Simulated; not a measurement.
**The tantalum atom (quartet): from Hartree-Fock to the top rungs, def2-TZVPP**

Aim: climb from Hartree-Fock through coupled cluster and multireference methods for the tantalum atom (quartet) at one geometry and basis, and see what each rung misses.

Program: an electronic-structure code, Gaussian basis. Level of theory: def2-TZVPP, core rule «outside noble gas», up to 4 orbitals frozen. These are calculated values, not measurements.

To be run: CCSD(T) on UHF; CISD; CCSDT(Q) on ROHF; CCSDT(Q) on UHF; CASSCF and MRCISD+Q, 5 electrons in 6 orbitals; CASSCF and MRCISD+Q(relaxed), 5 electrons in 6 orbitals; CASSCF and NEVPT4(SD), 5 electrons in 6 orbitals; CASSCF and NEVPT2, 5 electrons in 6 orbitals; Full CI.

## Step 1: The atom

A free atom, in its lowest state of this spin that the program finds. No spin-orbit coupling is included. Elements past krypton take def2 core potentials.

1 atom, charge 0, spin multiplicity 4.

In the tables R marks a restricted open-shell determinant and U an unrestricted one; 'valence' is the active space of 5 electrons in 6 orbitals; energies count from the table's Hartree-Fock row.

## Step 2: CCSD(T) on UHF

File in.yaml:

```yaml
crystal:
  periodic: [false, false, false]
  atoms:
    - {symbol: Ta, position_ang: [0.000000, 0.000000, 0.000000]}
basis:
  gaussian: {orbitals: def2-TZVPP}
magnetization: {spin_polarized: true, initial_magnetization: 3}
correlation: {method: ccsd_t, electrons: outside_noble_gas}
```

Launch:

```bash
$ dft run in.yaml --threads 1 --pin off --events-out ev --progress --plain --max-ram 3916MiB
```

The program printed, cut to the lines that bear on the results:

```text
Functional definition: HF
  name "HF"
  cite "Fock, Z. Phys. 61, 126 (1930) doi:10.1007/BF01340294"
  parent pbe
[...]
353 factors; integrals over basis functions are off by at most 2.6e-4 eV
[...]
mean field -1531.79783490 eV, -56.2925321427 hartree, gradient 1.8e-6 eV, S^2 3.776595; 28 other end points of the search recorded, 0 dependent functions left out
determinant -1531.79783490 eV, -56.2925321427 hartree, with singles and doubles -1534.06541456 eV, -56.3758641582 hartree
determinant -1531.60946111 eV, -56.2856095337 hartree, with singles and doubles -1533.93826849 eV, -56.3711916265 hartree
determinant -1530.96884723 eV, -56.2620674079 hartree, with singles and doubles -1533.47591270 eV, -56.3542003645 hartree
determinant -1529.88856087 eV, -56.2223676163 hartree, with singles and doubles -1531.96170995 eV, -56.2985544396 hartree
determinant -1529.79229841 eV, -56.2188300361 hartree, with singles and doubles -1532.25419435 eV, -56.3093030432 hartree
determinant -1529.71265377 eV, -56.2159031495 hartree, with singles and doubles -1532.27733469 eV, -56.3101534349 hartree
determinant -1529.69668879 eV, -56.2153164475 hartree, with singles and doubles -1531.93520218 eV, -56.2975802970 hartree
determinant -1529.61580503 eV, -56.2123440239 hartree, with singles and doubles -1531.30031961 eV, -56.2742487932 hartree
determinant -1529.43422738 eV, -56.2056711683 hartree, with singles and doubles -1531.30214301 eV, -56.2743158019 hartree
determinant -1529.43031363 eV, -56.2055273410 hartree, with singles and doubles -1531.26374763 eV, -56.2729047977 hartree
determinant -1529.21769982 eV, -56.1977139275 hartree, with singles and doubles -1531.26407612 eV, -56.2729168694 hartree
determinant -1529.18895244 eV, -56.1966574807 hartree, with singles and doubles -1531.30902315 eV, -56.2745686421 hartree
determinant -1531.79783490 eV, -56.2925321427 hartree, with singles and doubles -1534.00540860 eV, -56.3736589797 hartree
determinant -1531.60946111 eV, -56.2856095337 hartree, with singles and doubles -1533.88945242 eV, -56.3693976690 hartree
4 core orbitals not correlated: weight in the atoms' cores, before any rotation towards them, 0.999 or more for the frozen orbitals, at most 0.000 for the correlated occupied ones
reference -1531.79783490 eV, -56.2925321427 hartree; 4, 1 occupied and 48, 51 virtual orbitals, 353 factors
second order -1.84370556 eV of doubles, -0.00000000 eV of singles
cycle   1  -2.20757314 eV  change    5.5e-7 eV  update   7.7e-6
[...]
cycle   4  -2.20757172 eV  change   -2.3e-7 eV  update   5.3e-6
perturbative correction -0.12082456 eV, -0.0044402205 hartree
Total energy: -1534.12623117 eV, -56.3780991275 hartree
```

It took 15 s on 1 thread of Intel Xeon, shared host.

From the report: ⟨S²⟩ of the determinant 3.777 (pure quartet: 3.75); correlation -2.3284 eV; T1 0.024; largest double amplitude 0.10.

## Step 3: CISD

File in.yaml:

```yaml
crystal:
  periodic: [false, false, false]
  atoms:
    - {symbol: Ta, position_ang: [0.000000, 0.000000, 0.000000]}
basis:
  gaussian: {orbitals: def2-TZVPP}
magnetization: {spin_polarized: false, initial_magnetization: 3}
correlation: {active_space: {ras: {orbitals: [1, 3, 48], electrons: 5, max_holes: 2, max_particles: 2}, fixed_orbitals: true}}
```

Launched as before.

The program printed, cut to the lines that bear on the results:

```text
Functional definition: HF
  name "HF"
  cite "Fock, Z. Phys. 61, 126 (1930) doi:10.1007/BF01340294"
  parent pbe
[...]
353 factors; integrals over basis functions are off by at most 2.6e-4 eV
[...]
mean field -1531.59352232 eV, -56.2850237938 hartree, gradient 2.6e-6 eV, S^2 3.750000; 15 other end points of the search recorded, 0 dependent functions left out
reference -1531.59352232 eV, -56.2850237938 hartree; 8, 5 occupied and 48, 51 virtual orbitals, 353 factors
state -1533.85232206 eV, -56.3680331532 hartree
Total energy: -1533.85232206 eV, -56.3680331532 hartree
```

Run time: 4.6 s. Hardware: 1 thread of Intel Xeon, shared host.

From the report: 18,317 determinants.

## Step 4: CCSDT(Q) on ROHF

File in.yaml:

```yaml
crystal:
  periodic: [false, false, false]
  atoms:
    - {symbol: Ta, position_ang: [0.000000, 0.000000, 0.000000]}
basis:
  gaussian: {orbitals: def2-TZVPP}
magnetization: {spin_polarized: false, initial_magnetization: 3}
correlation: {method: ccsdt_q, electrons: outside_noble_gas}
```

Same command.

The program printed, cut to the lines that bear on the results:

```text
Functional definition: HF
  name "HF"
  cite "Fock, Z. Phys. 61, 126 (1930) doi:10.1007/BF01340294"
  parent pbe
[...]
601 factors; integrals over basis functions are off by at most 7.5e-7 eV
[...]
mean field -1531.59351627 eV, -56.2850235714 hartree, gradient 2.1e-6 eV, S^2 3.750000; 23 other end points of the search recorded, 0 dependent functions left out
[...]
determinant -1531.59351627 eV, -56.2850235714 hartree, with singles and doubles -1533.95653008 eV, -56.3718627274 hartree
determinant -1531.42073417 eV, -56.2786739466 hartree, with singles and doubles -1533.84542779 eV, -56.3677797937 hartree
determinant -1530.83694707 eV, -56.2572201662 hartree, with singles and doubles -1533.40492440 eV, -56.3515915925 hartree
determinant -1529.18021461 eV, -56.1963363713 hartree, with singles and doubles -1531.50420043 eV, -56.2817412749 hartree
[...]
determinant -1528.91017792 eV, -56.1864127062 hartree, with singles and doubles -1531.21797145 eV, -56.2712225539 hartree
determinant -1528.67652539 eV, -56.1778261339 hartree, with singles and doubles -1531.09543405 eV, -56.2667193876 hartree
determinant -1531.59351627 eV, -56.2850235714 hartree, with singles and doubles -1533.88351791 eV, -56.3691795797 hartree
determinant -1531.42073417 eV, -56.2786739466 hartree, with singles and doubles -1533.77908855 eV, -56.3653418715 hartree
[...]
4 core orbitals not correlated: weight in the atoms' cores, before any rotation towards them, 1.000 or more for the frozen orbitals, at most 0.000 for the correlated occupied ones
reference -1531.59351627 eV, -56.2850235714 hartree; 4, 1 occupied and 48, 51 virtual orbitals, 601 factors
second order -1.91161235 eV of doubles, -0.03419209 eV of singles
cycle   1  -2.15985030 eV  change   -2.1e-1 eV  update   6.9e-2
[...]
cycle  19  -2.46031919 eV  change   -1.9e-7 eV  update   3.1e-7
perturbative correction -0.00792880 eV, -0.0002913782 hartree
Total energy: -1534.06176426 eV, -56.3757300123 hartree
```

Wall time 30 s (1 thread of Intel Xeon, shared host); peak memory 0.29 GiB.

From the report: correlation -2.4682 eV; T1 0.025; largest double amplitude 0.10.

## Step 5: CCSDT(Q) on UHF

File in.yaml:

```yaml
crystal:
  periodic: [false, false, false]
  atoms:
    - {symbol: Ta, position_ang: [0.000000, 0.000000, 0.000000]}
basis:
  gaussian: {orbitals: def2-TZVPP}
magnetization: {spin_polarized: true, initial_magnetization: 3}
correlation: {method: ccsdt_q, electrons: outside_noble_gas}
```

Same command.

The program printed, cut to the lines that bear on the results:

```text
Functional definition: HF
  name "HF"
  cite "Fock, Z. Phys. 61, 126 (1930) doi:10.1007/BF01340294"
  parent pbe
[...]
601 factors; integrals over basis functions are off by at most 7.5e-7 eV
[...]
mean field -1531.79783323 eV, -56.2925320814 hartree, gradient 5.3e-6 eV, S^2 3.776599; 25 other end points of the search recorded, 0 dependent functions left out
determinant -1531.79783323 eV, -56.2925320814 hartree, with singles and doubles -1534.06238042 eV, -56.3757526557 hartree
determinant -1531.60945965 eV, -56.2856094800 hartree, with singles and doubles -1533.94361158 eV, -56.3713879811 hartree
determinant -1530.96884598 eV, -56.2620673617 hartree, with singles and doubles -1533.47313065 eV, -56.3540981260 hartree
determinant -1529.91088081 eV, -56.2231878589 hartree, with singles and doubles -1532.26288385 eV, -56.3096223765 hartree
[...]
determinant -1529.28521912 eV, -56.2001952159 hartree, with singles and doubles -1531.61345287 eV, -56.2857562282 hartree
determinant -1529.28520153 eV, -56.2001945696 hartree, with singles and doubles -1531.61226078 eV, -56.2857124196 hartree
determinant -1531.79783323 eV, -56.2925320814 hartree, with singles and doubles -1534.00540635 eV, -56.3736588970 hartree
determinant -1531.60945965 eV, -56.2856094800 hartree, with singles and doubles -1533.88945451 eV, -56.3693977456 hartree
4 core orbitals not correlated: weight in the atoms' cores, before any rotation towards them, 0.999 or more for the frozen orbitals, at most 0.000 for the correlated occupied ones
reference -1531.79783323 eV, -56.2925320814 hartree; 4, 1 occupied and 48, 51 virtual orbitals, 601 factors
second order -1.84372233 eV of doubles, -0.00000000 eV of singles
cycle   1  -2.06512184 eV  change   -2.2e-1 eV  update   7.2e-2
[...]
cycle  20  -2.36839032 eV  change    7.6e-8 eV  update   6.1e-7
perturbative correction -0.00716276 eV, -0.0002632265 hartree
Total energy: -1534.17338631 eV, -56.3798320469 hartree
```

Wall time 32 s (1 thread of Intel Xeon, shared host); peak memory 0.28 GiB.

From the report: ⟨S²⟩ of the determinant 3.777 (pure quartet: 3.75); correlation -2.3756 eV; T1 0.025; largest double amplitude 0.10.

## Step 6: CASSCF and MRCISD+Q, 5 electrons in 6 orbitals

File in.yaml:

```yaml
crystal:
  periodic: [false, false, false]
  atoms:
    - {symbol: Ta, position_ang: [0.000000, 0.000000, 0.000000]}
basis:
  gaussian: {orbitals: def2-TZVPP}
magnetization: {spin_polarized: false, initial_magnetization: 3}
correlation: {method: fic_mrcisd_q, electrons: outside_noble_gas, active_space: {window: {electrons: 5, orbitals: 6}, shells: [{species: Ta, l: s, shell: 6}, {species: Ta, l: d, shell: 5}]}}
```

The command is unchanged.

The program printed, cut to the lines that bear on the results:

```text
Functional definition: HF
  name "HF"
  cite "Fock, Z. Phys. 61, 126 (1930) doi:10.1007/BF01340294"
  parent pbe
[...]
601 factors; integrals over basis functions are off by at most 7.5e-7 eV
[...]
mean field -1531.59351627 eV, -56.2850235714 hartree, gradient 1.9e-6 eV, S^2 3.750000; 16 other end points of the search recorded, 0 dependent functions left out
reference -1531.59351627 eV, -56.2850235714 hartree; 8, 5 occupied and 48, 51 virtual orbitals, 601 factors
state -1531.83252493 eV, -56.2938069777 hartree
contracted CI cycle   1: correlation 0.00000000 eV, 0.0000000000 hartree, residual 9.62e0 eV
contracted CI cycle   2: correlation -1.91883892 eV, -0.0705160297 hartree, residual 2.02e0 eV
contracted CI cycle   3: correlation -2.04457587 eV, -0.0751367775 hartree, residual 8.07e-1 eV
contracted CI cycle   4: correlation -2.06768739 eV, -0.0759861100 hartree, residual 3.07e-1 eV
contracted CI cycle   5: correlation -2.07039022 eV, -0.0760854371 hartree, residual 1.16e-1 eV
contracted CI cycle   6: correlation -2.07076901 eV, -0.0760993574 hartree, residual 4.07e-2 eV
contracted CI cycle   7: correlation -2.07082012 eV, -0.0761012357 hartree, residual 1.45e-2 eV
contracted CI cycle   8: correlation -2.07082553 eV, -0.0761014344 hartree, residual 5.12e-3 eV
contracted CI cycle   9: correlation -2.07082612 eV, -0.0761014562 hartree, residual 1.87e-3 eV
contracted CI cycle  10: correlation -2.07082621 eV, -0.0761014595 hartree, residual 7.11e-4 eV
state -1531.83252493 eV, -56.2938069777 hartree; corrected -1534.07912176 eV, -56.3763678887 hartree
Total energy: -1534.07912176 eV, -56.3763678887 hartree
Checks for a lower state left out: starts, orbital_swaps
```

Wall time 5.5 s (1 thread of Intel Xeon, shared host).

From the report: 23 determinants; active occupations 1.93, 1.00, 1.00, 1.00, 0.04, 0.04.

(Part 1 of 2 ends here.)
